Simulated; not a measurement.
## Molecular dynamics of RbAuBr$_{3}$

input.yaml

```yaml
accuracy: low
crystal:
  lattice:
    - [-12.689419, 0.0, 0.0]
    - [0.0, -7.243, 0.0]
    - [-4.253452, 0.0, 7.382313]
  atoms:
    - { symbol: Rb, position: [0.7338, 0.5, 0.2544] }
    - { symbol: Rb, position: [0.2662, 0.5, 0.7456] }
    - { symbol: Au, position: [0.5, 0.5, 0.0] }
    - { symbol: Au, position: [0.0, 0.5, 0.5] }
    - { symbol: Br, position: [0.2077, 0.5, 0.3709] }
    - { symbol: Br, position: [0.7923, 0.5, 0.6291] }
    - { symbol: Br, position: [0.9568, 0.7635, 0.8362] }
    - { symbol: Br, position: [0.0432, 0.7635, 0.1638] }
    - { symbol: Br, position: [0.0432, 0.2365, 0.1638] }
    - { symbol: Br, position: [0.9568, 0.2365, 0.8362] }
    - { symbol: Rb, position: [0.2338, 0.0, 0.2544] }
    - { symbol: Rb, position: [0.7662, 0.0, 0.7456] }
    - { symbol: Au, position: [0.0, 0.0, 0.0] }
    - { symbol: Au, position: [0.5, 0.0, 0.5] }
    - { symbol: Br, position: [0.7077, 0.0, 0.3709] }
    - { symbol: Br, position: [0.2923, 0.0, 0.6291] }
    - { symbol: Br, position: [0.4568, 0.2635, 0.8362] }
    - { symbol: Br, position: [0.5432, 0.2635, 0.1638] }
    - { symbol: Br, position: [0.5432, 0.7365, 0.1638] }
    - { symbol: Br, position: [0.4568, 0.7365, 0.8362] }
basis:
  ecutwfc: 420.0
kpoints:
  mp_grid: { grid: [1, 1, 1] }
hamiltonian:
  xc: pbe
  dispersion: d3bj
scf:
  occupations: { method: fermi_dirac, width: 0.05 }
  lower_state_search: "off"
md:
  timestep: 3
  n_steps: 390
  ensemble: npt_langevin
  temperature: 500.0
  initial_velocities: maxwell_boltzmann
  seed: 472145
  friction: 0.02
  pressure: 0.0
  fix_cell: []
```

Run as:

```bash
$ dft run input.yaml --threads 2 --pin off --max-ram 5120MiB --backend cpu --events-out ev --progress --plain --runs-dir out
```

It starts from an unrelaxed structure (largest force component 2.06 eV/Å).

Output, in part (step lines):

```
md step     0: t =     0.00 fs  T =   475.0 K  F+E_penalty+E_count = -99085.45317987 eV  E_kin = 1.227970 eV  conserved = -99084.50613025 eV  P_inst = 2.8270 GPa  V = 678.5044 Å³  selection 1  (9 SCF iters)
[... lines left out ...]
```

The steps, from the saved trajectory:

```json
{"time (fs)": "0.0", "T (K)": "475", "potential energy less start (eV)": "0.000", "conserved less start (meV/atom)": "0.00", "P (GPa)": "2.8", "volume (Å³)": "678.5"}
{"time (fs)": "39.0", "T (K)": "593", "potential energy less start (eV)": "-0.381", "conserved less start (meV/atom)": "-0.03", "P (GPa)": "0.3", "volume (Å³)": "697.0"}
{"time (fs)": "78.0", "T (K)": "404", "potential energy less start (eV)": "0.079", "conserved less start (meV/atom)": "-0.01", "P (GPa)": "-1.3", "volume (Å³)": "717.4"}
{"time (fs)": "117.0", "T (K)": "520", "potential energy less start (eV)": "0.016", "conserved less start (meV/atom)": "-0.04", "P (GPa)": "-0.6", "volume (Å³)": "706.0"}
{"time (fs)": "156.0", "T (K)": "528", "potential energy less start (eV)": "0.223", "conserved less start (meV/atom)": "-0.04", "P (GPa)": "0.5", "volume (Å³)": "695.7"}
{"time (fs)": "195.0", "T (K)": "548", "potential energy less start (eV)": "0.077", "conserved less start (meV/atom)": "0.00", "P (GPa)": "0.1", "volume (Å³)": "694.2"}
{"time (fs)": "234.0", "T (K)": "540", "potential energy less start (eV)": "-0.102", "conserved less start (meV/atom)": "0.01", "P (GPa)": "-0.8", "volume (Å³)": "704.4"}
{"time (fs)": "273.0", "T (K)": "441", "potential energy less start (eV)": "-0.263", "conserved less start (meV/atom)": "0.00", "P (GPa)": "-0.6", "volume (Å³)": "692.6"}
{"time (fs)": "312.0", "T (K)": "510", "potential energy less start (eV)": "-0.290", "conserved less start (meV/atom)": "-0.02", "P (GPa)": "0.4", "volume (Å³)": "675.2"}
{"time (fs)": "351.0", "T (K)": "568", "potential energy less start (eV)": "-0.145", "conserved less start (meV/atom)": "0.00", "P (GPa)": "0.9", "volume (Å³)": "664.9"}
{"time (fs)": "390.0", "T (K)": "585", "potential energy less start (eV)": "-0.559", "conserved less start (meV/atom)": "0.03", "P (GPa)": "0.1", "volume (Å³)": "668.6"}
{"time (fs)": "429.0", "T (K)": "496", "potential energy less start (eV)": "-0.806", "conserved less start (meV/atom)": "0.01", "P (GPa)": "-0.2", "volume (Å³)": "677.3"}
{"time (fs)": "468.0", "T (K)": "483", "potential energy less start (eV)": "-0.722", "conserved less start (meV/atom)": "0.02", "P (GPa)": "0.0", "volume (Å³)": "682.7"}
{"time (fs)": "507.0", "T (K)": "536", "potential energy less start (eV)": "-0.514", "conserved less start (meV/atom)": "0.01", "P (GPa)": "0.7", "volume (Å³)": "681.3"}
{"time (fs)": "546.0", "T (K)": "541", "potential energy less start (eV)": "-0.667", "conserved less start (meV/atom)": "0.01", "P (GPa)": "0.1", "volume (Å³)": "684.0"}
{"time (fs)": "585.0", "T (K)": "644", "potential energy less start (eV)": "-0.659", "conserved less start (meV/atom)": "0.02", "P (GPa)": "-0.6", "volume (Å³)": "691.2"}
{"time (fs)": "624.0", "T (K)": "470", "potential energy less start (eV)": "-0.731", "conserved less start (meV/atom)": "0.04", "P (GPa)": "-0.6", "volume (Å³)": "688.7"}
{"time (fs)": "663.0", "T (K)": "448", "potential energy less start (eV)": "-0.749", "conserved less start (meV/atom)": "0.03", "P (GPa)": "-0.4", "volume (Å³)": "681.0"}
{"time (fs)": "702.0", "T (K)": "345", "potential energy less start (eV)": "-0.846", "conserved less start (meV/atom)": "0.05", "P (GPa)": "0.0", "volume (Å³)": "683.8"}
{"time (fs)": "741.0", "T (K)": "494", "potential energy less start (eV)": "-1.017", "conserved less start (meV/atom)": "0.04", "P (GPa)": "0.8", "volume (Å³)": "681.9"}
{"time (fs)": "780.0", "T (K)": "419", "potential energy less start (eV)": "-1.036", "conserved less start (meV/atom)": "0.03", "P (GPa)": "0.6", "volume (Å³)": "685.6"}
{"time (fs)": "819.0", "T (K)": "466", "potential energy less start (eV)": "-1.030", "conserved less start (meV/atom)": "0.02", "P (GPa)": "-0.5", "volume (Å³)": "690.4"}
{"time (fs)": "858.0", "T (K)": "418", "potential energy less start (eV)": "-0.977", "conserved less start (meV/atom)": "0.03", "P (GPa)": "-0.3", "volume (Å³)": "681.0"}
{"time (fs)": "897.0", "T (K)": "406", "potential energy less start (eV)": "-0.683", "conserved less start (meV/atom)": "0.00", "P (GPa)": "0.8", "volume (Å³)": "662.2"}
{"time (fs)": "936.0", "T (K)": "492", "potential energy less start (eV)": "-0.785", "conserved less start (meV/atom)": "0.03", "P (GPa)": "0.8", "volume (Å³)": "660.1"}
{"time (fs)": "975.0", "T (K)": "369", "potential energy less start (eV)": "-0.809", "conserved less start (meV/atom)": "0.04", "P (GPa)": "0.3", "volume (Å³)": "674.6"}
{"time (fs)": "1014.0", "T (K)": "550", "potential energy less start (eV)": "-0.782", "conserved less start (meV/atom)": "0.03", "P (GPa)": "0.3", "volume (Å³)": "682.3"}
{"time (fs)": "1053.0", "T (K)": "568", "potential energy less start (eV)": "-0.863", "conserved less start (meV/atom)": "0.02", "P (GPa)": "0.1", "volume (Å³)": "694.4"}
{"time (fs)": "1092.0", "T (K)": "419", "potential energy less start (eV)": "-0.724", "conserved less start (meV/atom)": "0.00", "P (GPa)": "0.9", "volume (Å³)": "698.9"}
{"time (fs)": "1131.0", "T (K)": "542", "potential energy less start (eV)": "-0.557", "conserved less start (meV/atom)": "-0.03", "P (GPa)": "1.0", "volume (Å³)": "701.9"}
{"time (fs)": "1170.0", "T (K)": "501", "potential energy less start (eV)": "-0.688", "conserved less start (meV/atom)": "0.02", "P (GPa)": "-0.8", "volume (Å³)": "725.3"}
```

All steps were run. The conserved energy stayed within 0.076 meV per atom of its start (net change 0.018 meV per atom), so the integration is sound. A run of 1.2 ps of so small a system gives no equilibrium averages. Limits of this set-up: coarse k mesh, low accuracy level. The cell's volume went from 679 to 725 Å³.

Mean squared displacements from the first frame to the last, about the centre of mass, the cell's change included: Rb 0.75 Å², Au 0.39 Å², Br 0.77 Å².

Last frame:

```xyz
20
Lattice="-13.8442 0.0933 -0.2041 0.0532 -7.8266 0.3090 -4.5218 -0.2837 6.6399" Properties=species:S:1:pos:R:3
Rb -12.060 -3.525 1.219
Rb -7.755 -4.199 4.426
Au -7.291 -3.781 0.066
Au -2.572 -4.054 3.498
Br -4.752 -3.873 2.277
Br -14.181 -3.987 4.592
Br -17.240 -6.444 5.575
Br -1.241 -5.680 1.835
Br -1.498 -1.444 1.749
Br -17.311 -2.236 5.125
Rb -4.614 -0.135 1.621
Rb -13.789 -0.065 4.270
Au 0.010 0.032 0.325
Au -9.649 -0.236 3.507
Br -11.360 0.170 1.746
Br -7.508 -0.087 4.796
Br -10.736 -2.163 5.568
Br -8.398 -1.737 1.746
Br -8.417 -5.562 1.486
Br -10.698 -6.196 5.197
```

Run time: 11 min on 2 threads of AMD EPYC 9R45 96-Core Processor (Zen 5) (shared host), peak memory 0.82 GiB.
